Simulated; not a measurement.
# CH5AlBClO: single points with varied inputs, part 2 of 2

Gaussian basis; the settings change from run to run.

## (6) wB97X/def2-TZVPD

Set apart from the defaults: relativity set to none.

Contents of in.yaml:

```yaml
crystal:
  periodic: [false, false, false]
  atoms:
    - {symbol: B, position_ang: [-0.229093, 0.848792, 1.427074]}
    - {symbol: C, position_ang: [-1.015507, 0.167507, 0.325725]}
    - {symbol: Al, position_ang: [0.388705, -0.310126, -0.949975]}
    - {symbol: O, position_ang: [1.116859, -1.823006, -0.829843]}
    - {symbol: Cl, position_ang: [0.913730, 0.986069, -2.508385]}
    - {symbol: H, position_ang: [0.242373, 0.209260, 2.324647]}
    - {symbol: H, position_ang: [0.009879, 2.022511, 1.366991]}
    - {symbol: H, position_ang: [-1.674129, 0.799923, -0.276950]}
    - {symbol: H, position_ang: [-1.453838, -0.807648, 0.557753]}
    - {symbol: H, position_ang: [1.784221, -2.144383, -1.434138]}
basis:
  gaussian: {orbitals: def2-TZVPD}
hamiltonian: {xc: {name: wB97X}, pseudopotentials: {relativity: none}}
output: {forces: true}
```

Run with:

```
$ dft run in.yaml --threads 4 --pin off --events-out ev --progress --plain --max-ram 10444MiB
```

The log of the run, shortened:

```text
Functional definition: wB97X
  name "wB97X"
  cite "Chai & Head-Gordon, J. Chem. Phys. 128, 084106 (2008) doi:10.1063/1.2834918"
  cite "Becke, J. Chem. Phys. 107, 8554 (1997) doi:10.1063/1.475007"
[...]
  # The coefficients of nought are those of the uniform gas.
[...]
      + exact_x_lr(omega)
[...]
      + integral(e_c_pw_opposite_spin*poly(b97_u_opposite, 1, cos1, cos2, cos3, cos4))
1340 factors; their error is unknown
474 factors; integrals over basis functions are off by at most 3.6e-5 eV
[...]
mean field -22966.06416780 eV, -843.9872912093 hartree, gradient 7.3e-5 eV, S^2 0.000000; 0 other end points of the search recorded, 0 dependent functions left out
[...]
reference -22966.06410976 eV, -843.9872890762 hartree; 27, 27 occupied and 221, 221 virtual orbitals, 1340 factors
Total energy: -22966.06410976 eV, -843.9872890762 hartree
Atom 0 at    -0.229093     0.848792     1.427074 Å, force     0.000198     0.068956     0.126352 eV/Å
Atom 1 at    -1.015507     0.167507     0.325725 Å, force     0.062685    -0.117672    -0.236798 eV/Å
Atom 2 at     0.388705    -0.310126    -0.949975 Å, force    -0.131485     0.082669     0.039935 eV/Å
Atom 3 at     1.116859    -1.823006    -0.829843 Å, force     0.066044    -0.005175    -0.076659 eV/Å
Atom 4 at     0.913730     0.986069    -2.508385 Å, force     0.001944    -0.029314     0.022537 eV/Å
Atom 5 at     0.242373     0.209260     2.324647 Å, force     0.004964     0.003077     0.005953 eV/Å
Atom 6 at     0.009879     2.022511     1.366991 Å, force     0.007251     0.005016     0.005009 eV/Å
Atom 7 at    -1.674129     0.799923    -0.276950 Å, force     0.001233    -0.021035     0.059439 eV/Å
Atom 8 at    -1.453838    -0.807648     0.557753 Å, force    -0.008658     0.061065     0.016241 eV/Å
Atom 9 at     1.784221    -2.144383    -1.434138 Å, force    -0.004176    -0.047587     0.037990 eV/Å
Dipole moment:    -0.079057    -0.212279    -0.140028 e Å
```

Run time: 8 s. Hardware: 4 threads of AMD EPYC 7B13, shared host; peak memory 0.99 GiB.

Largest force 0.272 eV/Å, dipole 1.28 D.

## (7) B2PLYP/6-31G

in.yaml, as its differences from that of step 6:

```diff
@@ -14,4 +14,4 @@
 basis:
-  gaussian: {orbitals: def2-TZVPD}
-hamiltonian: {xc: {name: wB97X}, pseudopotentials: {relativity: none}}
+  gaussian: {orbitals: 6-31G}
+hamiltonian: {xc: {name: B2PLYP}}
 output: {forces: true}
```

Launched as before.

The log of the run, shortened:

```text
Functional definition: B2PLYP
  name "B2PLYP"
  cite "Grimme, J. Chem. Phys. 124, 034108 (2006) doi:10.1063/1.2148954"
  cite "Becke, Phys. Rev. A 38, 3098 (1988) doi:10.1103/PhysRevA.38.3098"
  cite "Lee, Yang & Parr, Phys. Rev. B 37, 785 (1988) doi:10.1103/PhysRevB.37.785"
[...]
767 factors; integrals over basis functions are off by at most 2.4e-4 eV
[...]
mean field -22944.74228184 eV, -843.2037263527 hartree, gradient 2.7e-6 eV, S^2 0.000000; 0 other end points of the search recorded, 0 dependent functions left out
13 core orbitals not correlated: weight in the atoms' cores, before any rotation towards them, 1.000 or more for the frozen orbitals, at most 0.000 for the correlated occupied ones
reference -22944.74245832 eV, -843.2037328382 hartree; 14, 14 occupied and 36, 36 virtual orbitals, 767 factors
second order -11.66490446 eV of doubles, -0.00000000 eV of singles
[...]
Atom 0 at    -0.229093     0.848792     1.427074 Å, force     0.134247     0.272193     0.480214 eV/Å
Atom 1 at    -1.015507     0.167507     0.325725 Å, force    -0.226322    -0.201929    -0.371698 eV/Å
Atom 2 at     0.388705    -0.310126    -0.949975 Å, force    -0.986404     0.129415     1.176602 eV/Å
Atom 3 at     1.116859    -1.823006    -0.829843 Å, force     0.386357    -0.623649    -0.068888 eV/Å
Atom 4 at     0.913730     0.986069    -2.508385 Å, force     0.479864     1.071044    -1.348253 eV/Å
Atom 5 at     0.242373     0.209260     2.324647 Å, force    -0.008362     0.049237    -0.015245 eV/Å
Atom 6 at     0.009879     2.022511     1.366991 Å, force     0.008747    -0.034199     0.030091 eV/Å
Atom 7 at    -1.674129     0.799923    -0.276950 Å, force    -0.185627     0.086181     0.140068 eV/Å
Atom 8 at    -1.453838    -0.807648     0.557753 Å, force    -0.140716     0.009132     0.127547 eV/Å
Atom 9 at     1.784221    -2.144383    -1.434138 Å, force     0.538218    -0.757425    -0.150438 eV/Å
Dipole moment:    -0.069638    -0.277193    -0.097755 e Å
```

Wall time 1.9 s (4 threads of AMD EPYC 7B13, shared host).

Largest force 1.788 eV/Å, dipole 1.45 D.

## (8) B2GP-PLYP/def2-SVP

This run has unrestricted orbitals.

in.yaml, as its differences from that of step 7:

```diff
@@ -14,4 +14,4 @@
 basis:
-  gaussian: {orbitals: 6-31G}
-hamiltonian: {xc: {name: B2PLYP}}
-output: {forces: true}
+  gaussian: {orbitals: def2-SVP}
+magnetization: {spin_polarized: true, initial_magnetization: 0}
+hamiltonian: {xc: {name: B2GP-PLYP}}
```

The command is unchanged.

The log of the run, shortened:

```text
Functional definition: B2GP-PLYP
  name "B2GP-PLYP"
  cite "Karton, Tarnopolsky, Lamère, Schatz & Martin, J. Phys. Chem. A 112, 12868 (2008) doi:10.1021/jp801805p"
  cite "Becke, Phys. Rev. A 38, 3098 (1988) doi:10.1103/PhysRevA.38.3098"
  cite "Lee, Yang & Parr, Phys. Rev. B 37, 785 (1988) doi:10.1103/PhysRevB.37.785"
[...]
996 factors; integrals over basis functions are off by at most 1.3e-3 eV
[...]
mean field -22934.38485883 eV, -842.8230980777 hartree, gradient 3.1e-6 eV, S^2 0.000000; 0 other end points of the search recorded, 0 dependent functions left out
13 core orbitals not correlated: weight in the atoms' cores, before any rotation towards them, 1.000 or more for the frozen orbitals, at most 0.000 for the correlated occupied ones
reference -22934.38498455 eV, -842.8231026976 hartree; 14, 14 occupied and 76, 76 virtual orbitals, 996 factors
second order -19.04833366 eV of doubles, -0.00000000 eV of singles
Total energy: -22941.24238466 eV, -843.0751075038 hartree
```

Wall time 1.8 s (4 threads of AMD EPYC 7B13, shared host).

⟨S²⟩ 0.000.

## (9) RPBE/cc-pVTZ

in.yaml, as its differences from that of step 8:

```diff
@@ -14,4 +14,4 @@
 basis:
-  gaussian: {orbitals: def2-SVP}
-magnetization: {spin_polarized: true, initial_magnetization: 0}
-hamiltonian: {xc: {name: B2GP-PLYP}}
+  gaussian: {orbitals: cc-pVTZ}
+hamiltonian: {xc: {name: RPBE}}
+output: {forces: true}
```

Same command.

The log of the run, shortened:

```text
Functional definition: RPBE
  name "RPBE"
  cite "Hammer, Hansen & Nørskov, Phys. Rev. B 59, 7413 (1999) doi:10.1103/PhysRevB.59.7413"
  cite "Perdew, Burke & Ernzerhof, Phys. Rev. Lett. 77, 3865 (1996) doi:10.1103/PhysRevLett.77.3865"
[...]
1389 factors; their error is unknown
[...]
mean field -22965.18164751 eV, -843.9548591868 hartree, gradient 2.8e-5 eV, S^2 0.000000; 0 other end points of the search recorded, 0 dependent functions left out
[...]
reference -22965.18169563 eV, -843.9548609550 hartree; 27, 27 occupied and 201, 201 virtual orbitals, 1389 factors
Total energy: -22965.18169563 eV, -843.9548609550 hartree
Atom 0 at    -0.229093     0.848792     1.427074 Å, force     0.107745     0.101880     0.158613 eV/Å
Atom 1 at    -1.015507     0.167507     0.325725 Å, force    -0.268420     0.007651     0.110387 eV/Å
Atom 2 at     0.388705    -0.310126    -0.949975 Å, force    -0.207402     0.398859     0.020703 eV/Å
Atom 3 at     1.116859    -1.823006    -0.829843 Å, force     0.061794    -0.709384     0.405042 eV/Å
Atom 4 at     0.913730     0.986069    -2.508385 Å, force     0.140936     0.374082    -0.443766 eV/Å
Atom 5 at     0.242373     0.209260     2.324647 Å, force     0.066420    -0.082781     0.138030 eV/Å
Atom 6 at     0.009879     2.022511     1.366991 Å, force     0.034672     0.165034     0.008332 eV/Å
Atom 7 at    -1.674129     0.799923    -0.276950 Å, force    -0.154081     0.120901    -0.132618 eV/Å
Atom 8 at    -1.453838    -0.807648     0.557753 Å, force    -0.114637    -0.214680     0.039584 eV/Å
Atom 9 at     1.784221    -2.144383    -1.434138 Å, force     0.332974    -0.161563    -0.304309 eV/Å
Dipole moment:    -0.072811    -0.255579    -0.170698 e Å
```

Wall time 1.9 s (4 threads of AMD EPYC 7B13, shared host).

Largest force 0.819 eV/Å, dipole 1.52 D.

## (10) LC-wPBE/STO-3G

Set apart from the defaults: charge -1, multiplicity 2, atoms shaken by 0.08 Å, the search for lower states set to off.

Contents of in.yaml:

```yaml
crystal:
  periodic: [false, false, false]
  atoms:
    - {symbol: B, position_ang: [-0.160682, 0.826776, 1.314142]}
    - {symbol: C, position_ang: [-0.932923, 0.190722, 0.300033]}
    - {symbol: Al, position_ang: [0.252109, -0.370875, -1.027638]}
    - {symbol: O, position_ang: [1.031110, -1.901231, -0.729415]}
    - {symbol: Cl, position_ang: [0.952572, 1.077519, -2.681894]}
    - {symbol: H, position_ang: [0.250061, 0.291719, 2.313064]}
    - {symbol: H, position_ang: [0.135827, 1.881458, 1.234909]}
    - {symbol: H, position_ang: [-1.557501, 0.678675, -0.311394]}
    - {symbol: H, position_ang: [-1.471742, -0.780158, 0.472023]}
    - {symbol: H, position_ang: [1.777719, -2.234241, -1.555834]}
basis:
  gaussian: {orbitals: STO-3G}
total_charge: -1
magnetization: {spin_polarized: true, initial_magnetization: 1}
hamiltonian: {xc: {name: LC-wPBE}}
scf: {lower_state_search: off}
```

Launched as before.

The log of the run, shortened:

```text
Functional definition: LC-wPBE
  name "LC-wPBE"
  cite "Vydrov & Scuseria, J. Chem. Phys. 125, 234109 (2006) doi:10.1063/1.2409292"
  cite "Heyd & Scuseria, J. Chem. Phys. 120, 7274 (2004) doi:10.1063/1.1668634"
  cite "Ernzerhof & Perdew, J. Chem. Phys. 109, 3313 (1998) doi:10.1063/1.476928"
  cite "Perdew, Burke & Ernzerhof, Phys. Rev. Lett. 77, 3865 (1996) doi:10.1103/PhysRevLett.77.3865"
  parent pbe
[...]
465 factors; integrals over basis functions are off by at most 8.9e-5 eV
219 factors; integrals over basis functions are off by at most 4.1e-6 eV
[...]
mean field -22684.80285557 eV, -833.6511286305 hartree, gradient 4.7e-6 eV, S^2 0.773264; 0 other end points of the search recorded, 0 dependent functions left out
reference -22684.80285557 eV, -833.6511286307 hartree; 28, 27 occupied and 10, 11 virtual orbitals, 465 factors
Total energy: -22684.80285557 eV, -833.6511286307 hartree
Checks for a lower state left out: stability, starts, cluster_reference, orbital_swaps, neighbouring_geometries, increment
```

Wall time 0.55 s (4 threads of AMD EPYC 7B13, shared host).

⟨S²⟩ 0.773.

## (11) All runs side by side

```csv
level,charge,multiplicity,geometry,functions,energy (eV),time
r2SCAN50/def2-TZVP,-1,2,"relaxed, point charge",197,-22960.131,8.5 s
B2PLYP/def2-mTZVP,0,1,shaken,121,-22951.384,6 s
r2SCAN0/x2c-TZVPPall,0,3,shaken,247,-23008.266,14 s
PBE0/6-31G,0,1,"relaxed, point charge",63,-22949.719,2.7 s
wB97X/def2-TZVPD,0,1,relaxed,248,-22966.064,8 s
B2PLYP/6-31G,0,1,relaxed,63,-22947.892,1.9 s
B2GP-PLYP/def2-SVP,0,1,relaxed,103,-22941.242,1.8 s
RPBE/cc-pVTZ,0,1,relaxed,228,-22965.182,1.9 s
LC-wPBE/STO-3G,-1,2,shaken,38,-22684.803,0.55 s
```

## (12) Results

This closing draws on all 2 parts.

| quantity | value |
| --- | --- |
| runs | 9 |
| quickest | LC-wPBE/STO-3G, 0.55 s |
| slowest | r2SCAN0/x2c-TZVPPall, 14 s |
| spread of total energies, same state and geometry | 24.8 eV |
| dipole, same state and geometry | 1.28 to 1.52 D |

Run time spans a factor of 25, from LC-wPBE/STO-3G to r2SCAN0/x2c-TZVPPall. The jobs differ in tasks and options as well as level. At the PBE0-D4/def2-TZVP geometry and in the same state, the sound runs without point charges leave forces up to 1.79 eV/Å (B2PLYP/6-31G), against 17.7 eV/Å where the atoms were moved. At that geometry and state the dipole changes by 19 % between the lowest and highest value.
